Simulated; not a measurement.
# FeB2 (P6/mmm): a series of runs

One crystal, FeB2, is run at these levels: PBE; tasks: single point.

Program: an electronic-structure code. These are calculated values, not measurements. Logs are shortened: lines on timing, memory, paths and dates and some standing lists are left out, and cuts for length are marked.

### 1 Starting point

Symmetry: P6/mmm, No. 191, hexagonal system. The conventional cell has a = 3.045 Å, b = 3.045 Å, c = 3.035 Å, α = 90.00°, β = 90.00°, γ = 120.00°. Fe (site symmetry 6/mmm) has 12 B at 2.32 Å as nearest neighbours. B (site symmetry -6m2) has 3 B at 1.76 Å as nearest neighbours.

### 2 Single point, PBE, collinear spin, ferromagnetic start

Contents of input.yaml:

```yaml
crystal:
  lattice:
    - [3.045, 0.0, 0.0]
    - [-1.5225, 2.6370473545, 0.0]
    - [0.0, 0.0, 3.035]
  atoms:
    - { symbol: Fe, position: [0.0, 0.0, 0.0], spin: 3.0 }
    - { symbol: B, position: [0.6666666667, 0.3333333333, 0.5] }
    - { symbol: B, position: [0.3333333333, 0.6666666667, 0.5] }
hamiltonian:
  xc: pbe
  pseudopotentials: { kind: paw }
magnetization:
  spin_polarized: true
kpoints:
  mp_grid: { grid: [10, 10, 9] }
scf:
  occupations: { method: gaussian, width: 0.019 }
output:
  forces: true
  stress: true
  eigenvalues: true
```

Potentials or basis: built-in PAW.

Command:

```
$ dft run input.yaml --threads 2 --pin off --max-ram 5632MiB --backend cpu --events-out ev --progress --plain --runs-dir out
```

Standard output:

```text
Warning: RAYON_NUM_THREADS=2 ignored (pool sized by the plan → 2); use --threads N
Engine: dft, x86_64-unknown-linux-gnu
Pseudopotentials: kind: paw
Pseudopotential: Fe, paw, valence charge 16, recommended cutoff 420 eV (normal), Fe.paw
Pseudopotential: B, paw, valence charge 3, recommended cutoff 420 eV (normal), B.paw
Functional definition: PBE
  parameter kappa = 0.804
  parameter beta = 0.06672455060314922
  exchange = pbe_x(kappa = kappa, mu = beta*pi^2/3)
  correlation = pbe_c(beta = beta)
Crystal: 3 atoms, lattice volume = 24.370 Å³
Basis set: ecut = 420 eV, 467 PW (Γ), exchange–correlation on 48×48×48 points (8 copies of the dense FFT grid, shifted against one another)
Bands: 17, of which v1, the nominal top of the filled ones, is band 11 counted from 1 (10 counted from 0)
Symmetry: 24 space group operations
Space group: P6/mmm (ITA 191), of the structure as read, at distance tolerance 2.9e-5 Å
Magnetic group: BNS 191.233 (UNI 1463), of the structure as read, at distance tolerance 2.9e-5 Å
k-points: 70 of 900
Non-local potential: Fe, projectors of the file, l = 0: 3, l = 1: 2, l = 2: 3, l = 3: 1
Non-local potential: B, projectors of the file, l = 0: 2, l = 1: 2, l = 2: 1
PAW form: soft (Blöchl's): semilocal exchange-correlation on the pseudo side does not see the compensation charge
PAW one-centre angular grid: Fe, 590 points (default); XC on 64 Gauss nodes
PAW one-centre angular grid: B, 110 points (default); XC on 64 Gauss nodes
Initial density: superposition of atomic densities (chi_scale 0.1, normalization cell)
Starting moments: Σ|m| = 3 μB on 1 of 3 sites
Initial wavefunctions: pseudopotential atomic-orbital guess
Functional: x = pbe(κ = 0.804, μ = 0.2195149727645171), c = pbe(β = 0.06672455060314922)
SCF iter   1: F=—  HF=-4793.761031 eV  |F-HF|=—  |Δ(HF+E_count)|=         —  Δρ=9.36e-2 (↑6.01e-2 ↓9.36e-2)  dr2=6.63e0  dr2_m=1.51e-1  M=3.083 μB ∫|m|=3.186 μB  β_m=0.30  ethr=3.10e-3  ⟨swp⟩=4.3  Hψ=9947  notcnv=0
Mixer restart at iter 1: flushing history
preconditioner: auto → none  [insulator: Δε(μ)=0.026 eV  Ē_g=10.382 eV  σ=0.019 eV  W_gap=0.58  n_scr=8 (ndim 8)  ℏωp=28.1 eV  f_vac=0.000  D(μ)=1.26/eV (n_scr^D=8)  ε∞_Penn≈8.3]
SCF iter   2: F=—  HF=-4791.337945 eV  |F-HF|=—  |Δ(HF+E_count)|=    2.42e0  Δρ=4.21e-2 (↑4.21e-2 ↓3.73e-2)  dr2=8.56e-1  dr2_m=3.58e-2  M=2.758 μB ∫|m|=2.863 μB  β_m=0.27  ethr=3.10e-3  ⟨swp⟩=3.1  Hψ=6095  notcnv=0  defer=186
SCF iter   3: F=—  HF=-4791.728008 eV  |F-HF|=—  |Δ(HF+E_count)|=   3.90e-1  Δρ=1.83e-2 (↑1.83e-2 ↓1.57e-2)  dr2=9.71e-2  dr2_m=3.05e-2  M=2.724 μB ∫|m|=2.835 μB  β_m=0.41  ethr=3.10e-3  ⟨swp⟩=2.5  Hψ=4984  notcnv=0  defer=177
SCF iter   4: F=—  HF=-4792.108136 eV  |F-HF|=—  |Δ(HF+E_count)|=   3.80e-1  Δρ=2.66e-2 (↑1.18e-2 ↓2.66e-2)  dr2=9.18e-2  dr2_m=7.57e-2  M=2.526 μB ∫|m|=2.648 μB  β_m=0.35  ethr=4.41e-4  ⟨swp⟩=2.6  Hψ=4637  notcnv=0  defer=170
SCF iter   5: F=—  HF=-4792.297973 eV  |F-HF|=—  |Δ(HF+E_count)|=   1.90e-1  Δρ=1.33e-2 (↑1.33e-2 ↓5.16e-3)  dr2=2.33e-2  dr2_m=1.57e-2  M=2.499 μB ∫|m|=2.618 μB  β_m=0.54  ethr=4.17e-4  ⟨swp⟩=2.5  Hψ=4126  notcnv=0  defer=174
SCF iter   6: F=—  HF=-4792.340478 eV  |F-HF|=—  |Δ(HF+E_count)|=   4.25e-2  Δρ=8.48e-3 (↑3.36e-3 ↓8.48e-3)  dr2=1.81e-2  dr2_m=5.77e-3  M=2.443 μB ∫|m|=2.558 μB  β_m=0.62  ethr=1.06e-4  ⟨swp⟩=3.0  Hψ=4925  notcnv=0  defer=177
SCF iter   7: F=—  HF=-4792.341526 eV  |F-HF|=—  |Δ(HF+E_count)|=   1.05e-3  Δρ=1.44e-3 (↑1.44e-3 ↓7.78e-4)  dr2=3.54e-4  dr2_m=2.17e-4  M=2.446 μB ∫|m|=2.562 μB  β_m=0.81  ethr=8.22e-5  ⟨swp⟩=2.2  Hψ=3658  notcnv=0  defer=177
SCF iter   8: F=—  HF=-4792.341598 eV  |F-HF|=—  |Δ(HF+E_count)|=   7.25e-5  Δρ=7.33e-4 (↑7.33e-4 ↓4.43e-4)  dr2=1.66e-5  dr2_m=7.63e-5  M=2.445 μB ∫|m|=2.561 μB  β_m=0.81  ethr=1.61e-6  ⟨swp⟩=1.9  Hψ=3245  notcnv=0  defer=177
SCF iter   9: F=—  HF=-4792.341594 eV  |F-HF|=—  |Δ(HF+E_count)|=   3.63e-6  Δρ=2.84e-4 (↑2.84e-4 ↓1.45e-4)  dr2=4.07e-6  dr2_m=1.02e-5  M=2.445 μB ∫|m|=2.561 μB  β_m=0.90  ethr=7.56e-8  ⟨swp⟩=2.5  Hψ=3604  notcnv=0  defer=177
SCF iter  10: F=—  HF=-4792.341594 eV  |F-HF|=—  |Δ(HF+E_count)|=         —  Δρ=3.86e-5 (↑3.86e-5 ↓2.43e-5)  dr2=4.92e-8  dr2_m=2.09e-7  M=2.445 μB ∫|m|=2.561 μB  β_m=0.90  ethr=1.85e-8  ⟨swp⟩=2.3  Hψ=3263  notcnv=0  defer=177
Mixer restart at iter 10: flushing history
SCF iter  11: F=—  HF=-4792.341594 eV  |F-HF|=—  |Δ(HF+E_count)|=   3.81e-8  Δρ=2.03e-5 (↑1.65e-5 ↓2.03e-5)  dr2=2.46e-7  dr2_m=1.41e-9  M=2.445 μB ∫|m|=2.561 μB  β_m=0.82  ethr=2.24e-10  ⟨swp⟩=2.0  Hψ=3941  notcnv=0  defer=177
SCF iter  12: F=—  HF=-4792.341594 eV  |F-HF|=—  |Δ(HF+E_count)|=   4.32e-8  Δρ=2.96e-5 (↑2.96e-5 ↓2.47e-5)  dr2=5.77e-7  dr2_m=1.88e-9  M=2.445 μB ∫|m|=2.561 μB  β_m=0.56  ethr=2.24e-10  ⟨swp⟩=2.2  Hψ=3965  notcnv=0  defer=177  recentre
SCF iter  13: F=—  HF=-4792.341594 eV  |F-HF|=—  |Δ(HF+E_count)|=   9.55e-8  Δρ=1.05e-6 (↑1.05e-6 ↓6.63e-7)  dr2=6.54e-10  dr2_m=3.83e-11  M=2.445 μB ∫|m|=2.561 μB  β_m=0.68  ethr=2.24e-10  ⟨swp⟩=2.0  Hψ=3936  notcnv=0  defer=177
SCF iter  14: F=-4792.341594 eV  HF=-4792.341594 eV  |F-HF|=1.96e-9  |Δ(HF+E_count)|=  1.87e-10  Δρ=2.56e-6 (↑6.24e-7 ↓2.56e-6)  dr2=2.18e-9  dr2_m=3.11e-10  M=2.445 μB ∫|m|=2.561 μB  ethr=2.97e-12  ⟨swp⟩=5.2  Hψ=8228  notcnv=0
SCF 1 converged in 14 iterations: F = -4792.341594 eV  dr2 = 2.18e-9
SCF converged after 14 iterations
Magnetization: 2.4449 μB (12.2224 up, 9.7776 down)
Absolute magnetization: 2.5633 μB (∫|ρ↑−ρ↓|, with the PAW one-centre terms)
Spin contamination: 0.0429 ħ² per cell (⟨S²⟩ above its minimum at these occupations)
Per-site moments (μB) at R_I (Å): [(2.238038121099363, 0.9579846261504426), (0.060620858925060694, 0.7251880224907472), (0.060620858925060604, 0.7251880224907472)]
Free energy (F): -4792.341594 eV
Harris-Foulkes:  -4792.341594 eV  (|F-HF|=1.96e-9)
Internal energy: -4792.341276 eV  (E = F + TS)
E sigma→0 (E₀):  -4792.341435 eV
Entropy (-TS):   -0.000318 eV (-0.106 meV/atom)
Fermi energy:    15.384881 eV
--- Per-component energies (eV) ---
  E_band       = -228.254207
  E_kinetic    = 446.505286
  E_local      = -2567.510994  (includes V_loc(G=0)·N_el)
  E_nonlocal   = 243.513465
  E_hartree    = 1090.713025
  E_xc         = -181.803754
  E_vxc        = -227.680878  (∫ρ·V_xc dr)
  E_paw        = -1523.982438  (= ΣΔE_a)
  E_vpaw       = -304.505132  (= ΣTr[D̂ρ^β])
  E_aug_tail   = 0.000815  (compensation charges beyond the density's cutoff)
  E_ewald      = -2299.776681
  E_smearing   = -0.000318  (= −TS)
  E_closure    = 0.000000  (closes the sum)
  Σ components = -4792.341594   (vs F -4792.341594, Δ=0.00e0)
--- Forces (eV/Å), atoms counted from 1 ---
  atom   1  Fe    -0.00000000    -0.00000000     0.00000000
  atom   2  B      0.00000000    -0.00000000     0.00000000
  atom   3  B     -0.00000000     0.00000000    -0.00000000
  max |Σ_I F_I| component: 1.85e-17 eV/Å
--- Stress (GPa, compression-positive) ---
      -12.834667      -0.000000       0.000000
        0.000000     -12.834667       0.000000
        0.000000       0.000000      -6.447984
  P = ⅓ Tr σ = -10.7058 GPa (-107.058 kbar)
--- Band table (eV; the first three rows and the last of 140) ---
  k-point 0 ↑: bands = ["-73.5634", "-39.7593", "-39.5365", "-39.5365", "0.8327", "10.8851", "10.9288", "10.9288", "12.9535", "12.9535", "13.0943", "16.2736", "16.2736", "20.0162", "20.0162", "22.0864", "22.1085"]
  k-point 1 ↑: bands = ["-73.5632", "-39.7631", "-39.5361", "-39.5361", "1.0008", "10.4745", "11.0372", "11.0372", "12.8102", "12.8102", "12.8847", "16.1200", "16.1200", "20.3655", "20.3655", "22.0569", "23.0857"]
  k-point 2 ↑: bands = ["-73.5625", "-39.7729", "-39.5353", "-39.5353", "1.4871", "9.2509", "11.3454", "11.3454", "12.4846", "12.4846", "12.7700", "15.6963", "15.6963", "21.2760", "21.2760", "21.9827", "25.2759"]
  k-point 69 ↓: bands = ["-70.9215", "-37.1592", "-37.0274", "-37.0182", "6.3991", "7.4069", "9.0436", "10.9271", "11.4936", "15.8532", "16.4410", "16.7969", "17.1577", "17.6862", "19.8287", "25.7360", "26.2019"]
```

Wall time 8 s (2 threads of Intel Xeon at 2.50GHz (Skylake/Cascade Lake), shared host); peak memory 0.37 GiB.

Results:

```
Free energy            : -4792.3416 eV
Pressure               : -10.7 GPa
Band gap on the k mesh : none (metal or under the smearing width)
Net moment             : 2.44 μB per cell
Absolute moment        : 2.56 μB per cell
Site moments           : Fe +2.24; B +0.06 μB
```

Stress tensor (GPa, compression positive):
```
-12.83   0.00   0.00
  0.00 -12.83   0.00
  0.00   0.00  -6.45
```

Caveat: a cell with one magnetic atom can't hold antiferromagnetic order, which such compounds often take.

### 3 Single point, PBE, collinear spin, ferromagnetic start

Edit input.yaml of step 2 so:

```diff
@@ -17,3 +17,3 @@
 scf:
-  occupations: { method: gaussian, width: 0.019 }
+  occupations: { method: gaussian, width: 0.02 }
 output:
```

Potentials or basis: built-in PAW.

Command:

```
$ dft run input.yaml --threads 2 --pin off --max-ram 5632MiB --backend cpu --events-out ev --progress --plain --runs-dir out
```

Standard output:

```text
Warning: RAYON_NUM_THREADS=2 ignored (pool sized by the plan → 2); use --threads N
[... 9 set-up lines as earlier in the session ...]
Crystal: 3 atoms, lattice volume = 24.370 Å³
Basis set: ecut = 420 eV, 467 PW (Γ), exchange–correlation on 48×48×48 points (8 copies of the dense FFT grid, shifted against one another)
Bands: 17, of which v1, the nominal top of the filled ones, is band 11 counted from 1 (10 counted from 0)
[... 1 set-up line as earlier in the session ...]
[... 49 lines left out ...]
  E_vxc        = -227.681158  (∫ρ·V_xc dr)
  E_paw        = -1523.980666  (= ΣΔE_a)
  E_vpaw       = -304.503254  (= ΣTr[D̂ρ^β])
  E_aug_tail   = 0.000815  (compensation charges beyond the density's cutoff)
  E_ewald      = -2299.776681
  E_smearing   = -0.000369  (= −TS)
  E_closure    = -0.000000  (closes the sum)
  Σ components = -4792.341611   (vs F -4792.341611, Δ=0.00e0)
--- Forces (eV/Å), atoms counted from 1 ---
  atom   1  Fe    -0.00000000    -0.00000000     0.00000000
  atom   2  B     -0.00000000    -0.00000000     0.00000000
  atom   3  B      0.00000000     0.00000000    -0.00000000
  max |Σ_I F_I| component: 1.85e-17 eV/Å
--- Stress (GPa, compression-positive) ---
      -12.841270       0.000000       0.000000
        0.000000     -12.841270       0.000000
        0.000000       0.000000      -6.465670
  P = ⅓ Tr σ = -10.7161 GPa (-107.161 kbar)
--- Band table (eV; the first three rows and the last of 140) ---
  k-point 0 ↑: bands = ["-73.5625", "-39.7589", "-39.5354", "-39.5354", "0.8326", "10.8855", "10.9294", "10.9294", "12.9542", "12.9542", "13.0941", "16.2739", "16.2739", "20.0161", "20.0161", "22.0863", "22.1088"]
  k-point 1 ↑: bands = ["-73.5623", "-39.7627", "-39.5350", "-39.5350", "1.0007", "10.4748", "11.0378", "11.0378", "12.8108", "12.8108", "12.8847", "16.1203", "16.1203", "20.3654", "20.3654", "22.0568", "23.0859"]
  k-point 2 ↑: bands = ["-73.5616", "-39.7724", "-39.5342", "-39.5342", "1.4871", "9.2510", "11.3461", "11.3461", "12.4852", "12.4852", "12.7703", "15.6966", "15.6966", "21.2760", "21.2760", "21.9826", "25.2756"]
  k-point 69 ↓: bands = ["-70.9216", "-37.1596", "-37.0275", "-37.0183", "6.3987", "7.4065", "9.0433", "10.9271", "11.4936", "15.8530", "16.4409", "16.7967", "17.1574", "17.6862", "19.8287", "25.7357", "26.2015"]
```

Run time: 7.2 s. Hardware: 2 threads of Intel Xeon at 2.50GHz (Skylake/Cascade Lake), shared host; peak memory 0.36 GiB.

Results:

| Quantity | Value |
| --- | --- |
| Free energy | -4792.3416 eV |
| Pressure | -10.7 GPa |
| Band gap on the k mesh | none (metal or under the smearing width) |
| Net moment | 2.44 μB per cell |
| Absolute moment | 2.56 μB per cell |
| Site moments | Fe +2.24; B +0.06 μB |

Stress tensor (GPa, compression positive):
```
-12.84   0.00   0.00
  0.00 -12.84   0.00
  0.00   0.00  -6.47
```

Levels at points of the mesh, in eV from the Fermi level:
Spin up:
| k point | band 10 | band 11 | band 12 | band 13 | band 14 | band 15 |
| --- | --- | --- | --- | --- | --- | --- |
| (0.00, 0.00, 0.00) | -2.43 | -2.29 | 0.89 | 0.89 | 4.63 | 4.63 |
| (0.00, -0.50, 0.00) | -2.63 | -2.17 | -1.81 | 3.70 | 4.11 | 5.46 |
Spin down:
```
            k point  band 8  band 9  band 10  band 11  band 12  band 13
 (0.00, 0.00, 0.00)   -2.48   -2.28    -0.44    -0.44     2.27     2.27
(0.00, -0.50, 0.00)   -3.23   -2.79    -0.70     0.17     0.67     3.68
```

Caveat: a cell with one magnetic atom can't hold antiferromagnetic order, which such compounds often take.
